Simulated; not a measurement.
**C5H8AlClO3: single points with varied inputs**

How do the results and run time of C5H8AlClO3 respond when the settings are drawn wide?

Computed with an electronic-structure code, Gaussian basis. Level: the settings change from run to run.

## 1. The geometry

The geometry comes from an earlier relaxation with PBE0-D4 in a triple-zeta def2 set; it is a stationary point, not always the lowest conformer.

SMILES `CC1=CC(C)=[O+][Al-]([OH])([Cl])[O]1`, 18 atoms, charge 0, spin multiplicity 1.

Atoms are counted from 1 here; the program's logs count them from 0.

Bond lengths: C1–C2 1.489 Å, C1–H11 1.093 Å, C1–H12 1.088 Å, C1–H13 1.093 Å, C2–C3 1.395 Å, C2–O10 1.276 Å, C3–C4 1.395 Å, C3–H14 1.080 Å, C4–C5 1.489 Å, C4–O6 1.276 Å, C5–H15 1.088 Å, C5–H16 1.093 Å, C5–H17 1.093 Å, O6–Al7 1.811 Å, Al7–O8 1.693 Å, Al7–Cl9 2.109 Å, Al7–O10 1.811 Å, O8–H18 0.954 Å. Angles: C2–C1–H11 108.7°, C2–C1–H12 112.5°, C2–C1–H13 109.1°, H11–C1–H12 109.6°, H11–C1–H13 106.9°, H12–C1–H13 109.8°, C1–C2–C3 120.8°, C1–C2–O10 115.5°, C3–C2–O10 123.7°, C2–C3–C4 123.0°, C2–C3–H14 118.5°, C4–C3–H14 118.5°, C3–C4–C5 120.8°, C3–C4–O6 123.7°, C5–C4–O6 115.5°, C4–C5–H15 112.5°, C4–C5–H16 109.1°, C4–C5–H17 108.7° and more.

## 2. r2SCANh/ANO-RCC-VTZP

Options: atoms shaken by 0.08 Å, D3(BJ) with three-body dispersion, the search for lower states set to full.

in.yaml

```yaml
crystal:
  periodic: [false, false, false]
  atoms:
    - {symbol: C, position_ang: [1.907034, -1.240523, -1.168365]}
    - {symbol: C, position_ang: [1.099162, -0.642018, -0.586576]}
    - {symbol: C, position_ang: [-0.255433, -0.360952, -0.950840]}
    - {symbol: C, position_ang: [-1.208289, 0.413173, -0.343106]}
    - {symbol: C, position_ang: [-2.523084, 0.634180, -0.738746]}
    - {symbol: O, position_ang: [-1.137849, 0.784061, 1.095430]}
    - {symbol: Al, position_ang: [0.551644, 0.904586, 1.955292]}
    - {symbol: O, position_ang: [0.487542, 0.070670, 3.506043]}
    - {symbol: Cl, position_ang: [1.305993, 2.591869, 1.886905]}
    - {symbol: O, position_ang: [1.500856, -0.241811, 0.604712]}
    - {symbol: H, position_ang: [3.015271, -0.617062, -1.436475]}
    - {symbol: H, position_ang: [1.719849, -1.361010, -2.201879]}
    - {symbol: H, position_ang: [2.529860, -2.080429, -0.768258]}
    - {symbol: H, position_ang: [-0.492630, -0.477469, -2.028768]}
    - {symbol: H, position_ang: [-2.737192, 0.200372, -1.905342]}
    - {symbol: H, position_ang: [-3.237514, 0.175048, -0.118221]}
    - {symbol: H, position_ang: [-2.730876, 1.794885, -0.734801]}
    - {symbol: H, position_ang: [0.137115, -0.766368, 3.618179]}
basis:
  gaussian: {orbitals: ANO-RCC-VTZP}
hamiltonian: {xc: {name: r2SCANh}, dispersion: d3bjatm}
scf: {lower_state_search: full}
```

Run with:

```bash
> dft run in.yaml --threads 4 --pin off --events-out ev --progress --plain --max-ram 66560MiB --backend cuda --devices 0, --max-vram 37GiB
```

What it wrote:

```text
Functional definition: r2SCANh
  name "r2SCANh"
  cite "Bursch, Neugebauer, Ehlert & Grimme, J. Chem. Phys. 156, 134105 (2022) doi:10.1063/5.0086040"
  cite "Furness, Kaplan, Ning, Perdew & Sun, J. Phys. Chem. Lett. 11, 8208 (2020) doi:10.1021/acs.jpclett.0c02405"
  cite "Furness, Kaplan, Ning, Perdew & Sun, J. Phys. Chem. Lett. 11, 9248 (2020) doi:10.1021/acs.jpclett.0c03077"
  parent r2scan
  parameter a = 0.1
  parameter k0 = 0.174
  parameter k1 = 0.065
  parameter a1 = 4.9479
  exchange = (1 - a)*r2scan_x(k0 = k0, k1 = k1, a1 = a1) + a*exact_x
  correlation = r2scan_c
2839 factors; their error is unknown
mean field evaluation 1: about -30609.7375 eV, gradient 1.1e2 eV
mean field evaluation 2: about -30562.7212 eV, gradient 1.8e2 eV
mean field evaluation 4: about -30630.5656 eV, gradient 1.5e1 eV
mean field evaluation 8: about -30631.0829 eV, gradient 5.5e-1 eV
mean field evaluation 16: about -30631.0541 eV, gradient 1.1e-3 eV
mean field -30631.05407518 eV, -1125.6704747885 hartree, gradient 5.2e-5 eV, S^2 0.000000; 0 other end points of the search recorded, 0 dependent functions left out
reference -30631.05410230 eV, -1125.6704757854 hartree; 46, 46 occupied and 374, 374 virtual orbitals, 2839 factors
Total energy: -30631.21608937 eV, -1125.6764287003 hartree
Relativity: scalar
```

Run time: 7.5 s. Hardware: 1 × H100 (card shared with other runs) with 4 threads of AMD EPYC 7R13, shared host; peak host memory 1.2 GiB.

## 3. CAM-B3LYP/def2-mTZVPP

Set apart from the defaults: coordinates scaled by 1.25, relativity set to none, the search for lower states set to off.

in.yaml

```yaml
crystal:
  periodic: [false, false, false]
  atoms:
    - {symbol: C, position_ang: [2.587250, -1.519147, -1.620303]}
    - {symbol: C, position_ang: [1.333061, -0.639072, -0.562934]}
    - {symbol: C, position_ang: [-0.260517, -0.287469, -1.175736]}
    - {symbol: C, position_ang: [-1.497529, 0.481453, -0.218000]}
    - {symbol: C, position_ang: [-3.199107, 0.771451, -0.915192]}
    - {symbol: O, position_ang: [-1.277598, 0.970815, 1.284396]}
    - {symbol: Al, position_ang: [0.694225, 1.025062, 2.395550]}
    - {symbol: O, position_ang: [0.595670, 0.179149, 4.332309]}
    - {symbol: Cl, position_ang: [1.650866, 3.478161, 2.276015]}
    - {symbol: O, position_ang: [1.820945, -0.255357, 0.906702]}
    - {symbol: H, position_ang: [3.673458, -0.705842, -1.781237]}
    - {symbol: H, position_ang: [2.090632, -1.863961, -2.838725]}
    - {symbol: H, position_ang: [3.021231, -2.635415, -0.963948]}
    - {symbol: H, position_ang: [-0.561941, -0.660482, -2.437620]}
    - {symbol: H, position_ang: [-3.335528, 0.280490, -2.176368]}
    - {symbol: H, position_ang: [-4.124255, 0.196585, -0.091249]}
    - {symbol: H, position_ang: [-3.449283, 2.114906, -0.916743]}
    - {symbol: H, position_ang: [0.191423, -0.917202, 4.567835]}
basis:
  gaussian: {orbitals: def2-mTZVPP}
hamiltonian: {xc: {name: CAM-B3LYP}, pseudopotentials: {relativity: none}}
scf: {lower_state_search: off}
output: {forces: true}
```

Run with:

```bash
> dft run in.yaml --threads 4 --pin off --events-out ev --progress --plain --max-ram 66560MiB --backend cpu
```

What it wrote, shortened:

```text
Functional definition: CAM-B3LYP
  name "CAM-B3LYP"
  cite "Yanai, Tew & Handy, Chem. Phys. Lett. 393, 51 (2004) doi:10.1016/j.cplett.2004.06.011"
  cite "Iikura, Tsuneda, Yanai & Hirao, J. Chem. Phys. 115, 3540 (2001) doi:10.1063/1.1383587"
  cite "Becke, Phys. Rev. A 38, 3098 (1988) doi:10.1103/PhysRevA.38.3098"
  cite "Lee, Yang & Parr, Phys. Rev. B 37, 785 (1988) doi:10.1103/PhysRevB.37.785"
  cite "Vosko, Wilk & Nusair, Can. J. Phys. 58, 1200 (1980) doi:10.1139/p80-159"
[...]
  # Exact exchange under (alpha + beta erf(omega r))/r, Becke's under what is left of 1/r.
[...]
2353 factors; integrals over basis functions are off by at most 1.0e-3 eV
644 factors; integrals over basis functions are off by at most 1.9e-5 eV
[...]
Atom 10 at     3.673458    -0.705842    -1.781237 Å, force    -3.912910    -2.656600     0.649181 eV/Å
Atom 11 at     2.090632    -1.863961    -2.838725 Å, force     1.481279     1.324956     4.352910 eV/Å
Atom 12 at     3.021231    -2.635415    -0.963948 Å, force    -1.699557     3.921563    -2.136971 eV/Å
Atom 13 at    -0.561941    -0.660482    -2.437620 Å, force     1.097495     1.353536     4.609856 eV/Å
Atom 14 at    -3.335528     0.280490    -2.176368 Å, force     0.757164     1.623441     4.437518 eV/Å
Atom 15 at    -4.124255     0.196585    -0.091249 Å, force     3.409388     1.887557    -2.766341 eV/Å
Atom 16 at    -3.449283     2.114906    -0.916743 Å, force     1.100176    -4.645110     0.050233 eV/Å
Atom 17 at     0.191423    -0.917202     4.567835 Å, force     1.890667     5.354803    -1.838759 eV/Å
Dipole moment:    -0.656841    -1.189699    -1.525889 e Å
Checks for a lower state left out: stability, starts, cluster_reference, orbital_swaps, neighbouring_geometries, increment
```

It took 7 s on 4 threads of AMD EPYC 7R13, shared host; peak memory 0.96 GiB.

Largest force 6.555 eV/Å, dipole 9.81 D.

## 4. CCSD/x2c-TZVPPall

in.yaml

```yaml
crystal:
  periodic: [false, false, false]
  atoms:
    - {symbol: C, position_ang: [2.069800, -1.215318, -1.296243]}
    - {symbol: C, position_ang: [1.066448, -0.511257, -0.450348]}
    - {symbol: C, position_ang: [-0.208414, -0.229975, -0.940589]}
    - {symbol: C, position_ang: [-1.198023, 0.385163, -0.174400]}
    - {symbol: C, position_ang: [-2.559286, 0.617160, -0.732154]}
    - {symbol: O, position_ang: [-1.022078, 0.776652, 1.027517]}
    - {symbol: Al, position_ang: [0.555380, 0.820050, 1.916440]}
    - {symbol: O, position_ang: [0.476536, 0.143319, 3.465847]}
    - {symbol: Cl, position_ang: [1.320693, 2.782529, 1.820812]}
    - {symbol: O, position_ang: [1.456756, -0.204286, 0.725362]}
    - {symbol: H, position_ang: [2.938767, -0.564673, -1.424990]}
    - {symbol: H, position_ang: [1.672506, -1.491169, -2.270980]}
    - {symbol: H, position_ang: [2.416984, -2.108332, -0.771158]}
    - {symbol: H, position_ang: [-0.449553, -0.528385, -1.950096]}
    - {symbol: H, position_ang: [-2.668423, 0.224392, -1.741094]}
    - {symbol: H, position_ang: [-3.299404, 0.157268, -0.072999]}
    - {symbol: H, position_ang: [-2.759426, 1.691925, -0.733395]}
    - {symbol: H, position_ang: [0.153138, -0.733761, 3.654268]}
basis:
  gaussian: {orbitals: x2c-TZVPPall}
hamiltonian: {xc: {name: HF}}
correlation: {method: ccsd}
```

Run with:

```bash
> dft run in.yaml --threads 4 --pin off --events-out ev --progress --plain --max-ram 66560MiB --backend cuda --devices 0, --max-vram 37GiB
```

What it wrote, shortened:

```text
Functional definition: HF
  name "HF"
  cite "Fock, Z. Phys. 61, 126 (1930) doi:10.1007/BF01340294"
  parent pbe
[...]
2687 factors; integrals over basis functions are off by at most 9.4e-4 eV
[...]
mean field -30545.78529551 eV, -1122.5369049329 hartree, gradient 2.2e-6 eV, S^2 0.000000; 0 other end points of the search recorded, 0 dependent functions left out
18 core orbitals not correlated: weight in the atoms' cores, before any rotation towards them, 1.000 or more for the frozen orbitals, at most 0.000 for the correlated occupied ones
reference -30545.78529551 eV, -1122.5369049329 hartree; 28, 28 occupied and 398, 398 virtual orbitals, 2687 factors
second order -48.08469845 eV of doubles, -0.00000000 eV of singles
cycle   1  -48.12378252 eV  change   -3.9e-2 eV  update   1.6e-1
[...]
cycle  12  -49.49735468 eV  change   -1.5e-5 eV  update   1.7e-5
Total energy: -30595.28265019 eV, -1124.3558991670 hartree
Relativity: scalar
```

It took 28 s on 1 × H100 (card shared with other runs) with 4 threads of AMD EPYC 7R13, shared host; peak host memory 0.93 GiB.

T1 0.015.

## 5. SVWN5/def2-TZVPD

This run has high accuracy.

in.yaml, as its differences from that of step 4:

```diff
@@ -22,4 +22,5 @@
 basis:
-  gaussian: {orbitals: x2c-TZVPPall}
-hamiltonian: {xc: {name: HF}}
-correlation: {method: ccsd}
+  gaussian: {orbitals: def2-TZVPD}
+hamiltonian: {xc: {name: SVWN5}}
+accuracy: high
+output: {forces: true}
```

Same command.

What it wrote, shortened:

```text
Functional definition: SVWN5
  name "SVWN5"
  cite "Dirac, Proc. Camb. Phil. Soc. 26, 376 (1930) doi:10.1017/S0305004100016108"
  cite "Slater, Phys. Rev. 81, 385 (1951) doi:10.1103/PhysRev.81.385"
  cite "Vosko, Wilk & Nusair, Can. J. Phys. 58, 1200 (1980) doi:10.1139/p80-159"
[...]
7573 factors; integrals over basis functions are off by at most 3.4e-8 eV
[...]
mean field -30427.31476014 eV, -1118.1831930604 hartree, gradient 1.9e-8 eV, S^2 0.000000; 0 other end points of the search recorded, 0 dependent functions left out
[...]
reference -30427.31476729 eV, -1118.1831933233 hartree; 46, 46 occupied and 420, 420 virtual orbitals, 7573 factors
Total energy: -30427.31476729 eV, -1118.1831933233 hartree
Atom 0 at     2.069800    -1.215318    -1.296243 Å, force    -0.469753     0.290693     0.329519 eV/Å
[...]
Atom 8 at     1.320693     2.782529     1.820812 Å, force    -0.074809    -0.190315     0.007588 eV/Å
Atom 9 at     1.456756    -0.204286     0.725362 Å, force    -0.016150     0.147848     0.251623 eV/Å
Atom 10 at     2.938767    -0.564673    -1.424990 Å, force     0.261634     0.177062    -0.023574 eV/Å
Atom 11 at     1.672506    -1.491169    -2.270980 Å, force    -0.129243    -0.075676    -0.286235 eV/Å
Atom 12 at     2.416984    -2.108332    -0.771158 Å, force     0.119463    -0.248670     0.157635 eV/Å
Atom 13 at    -0.449553    -0.528385    -1.950096 Å, force    -0.087621    -0.109474    -0.363045 eV/Å
Atom 14 at    -2.668423     0.224392    -1.741094 Å, force    -0.019301    -0.119309    -0.298106 eV/Å
Atom 15 at    -3.299404     0.157268    -0.072999 Å, force    -0.218606    -0.113189     0.198752 eV/Å
Atom 16 at    -2.759426     1.691925    -0.733395 Å, force    -0.069922     0.306952     0.015976 eV/Å
Atom 17 at     0.153138    -0.733761     3.654268 Å, force    -0.227723    -0.628722     0.169552 eV/Å
Dipole moment:    -0.478748    -0.874952    -1.087064 e Å
```

Wall time 14 s (1 × H100 (card shared with other runs) with 4 threads of AMD EPYC 7R13, shared host); peak host memory 1.9 GiB.

Largest force 0.765 eV/Å, dipole 7.09 D.

## 6. wB97X-V/def2-TZVPD

in.yaml, as its differences from that of step 5:

```diff
@@ -23,4 +23,3 @@
   gaussian: {orbitals: def2-TZVPD}
-hamiltonian: {xc: {name: SVWN5}}
-accuracy: high
+hamiltonian: {xc: {name: wB97X-V}}
 output: {forces: true}
```

Launched as before.

What it wrote, shortened:

```text
Functional definition: wB97X-V
  name "wB97X-V"
  cite "Mardirossian & Head-Gordon, Phys. Chem. Chem. Phys. 16, 9904 (2014) doi:10.1039/C3CP54374A"
  cite "Becke, J. Chem. Phys. 107, 8554 (1997) doi:10.1063/1.475007"
  cite "Vydrov & Van Voorhis, J. Chem. Phys. 133, 244103 (2010) doi:10.1063/1.3521275"
[...]
      + integral(e_c_pw_opposite_spin*poly(b97_u_opposite, cos0, cos1)) + vv10(b, c)
2392 factors; their error is unknown
792 factors; integrals over basis functions are off by at most 3.6e-5 eV
[...]
mean field -30581.69844645 eV, -1123.8566888874 hartree, gradient 5.3e-5 eV, S^2 0.000000; 0 other end points of the search recorded, 0 dependent functions left out
[...]
reference -30581.69844271 eV, -1123.8566887499 hartree; 46, 46 occupied and 420, 420 virtual orbitals, 2392 factors
Total energy: -30581.69844271 eV, -1123.8566887499 hartree
[...]
Atom 8 at     1.320693     2.782529     1.820812 Å, force     0.019973     0.051703    -0.000452 eV/Å
Atom 9 at     1.456756    -0.204286     0.725362 Å, force     0.100653     0.022555     0.195772 eV/Å
Atom 10 at     2.938767    -0.564673    -1.424990 Å, force     0.015293     0.033125    -0.003562 eV/Å
Atom 11 at     1.672506    -1.491169    -2.270980 Å, force    -0.025425    -0.011926    -0.046973 eV/Å
Atom 12 at     2.416984    -2.108332    -0.771158 Å, force    -0.005572    -0.031143     0.023467 eV/Å
Atom 13 at    -0.449553    -0.528385    -1.950096 Å, force    -0.014042    -0.017554    -0.057711 eV/Å
Atom 14 at    -2.668423     0.224392    -1.741094 Å, force     0.000337    -0.021713    -0.048714 eV/Å
Atom 15 at    -3.299404     0.157268    -0.072999 Å, force    -0.011131    -0.028107     0.023574 eV/Å
Atom 16 at    -2.759426     1.691925    -0.733395 Å, force     0.010861     0.033219    -0.003027 eV/Å
Atom 17 at     0.153138    -0.733761     3.654268 Å, force    -0.036361    -0.113516     0.070365 eV/Å
Dipole moment:    -0.501795    -0.917811    -1.136885 e Å
```

Wall time 8 s (1 × H100 (card shared with other runs) with 4 threads of AMD EPYC 7R13, shared host); peak host memory 1.3 GiB.

Largest force 0.263 eV/Å, dipole 7.42 D.

(Continued in part 2 of 2.)
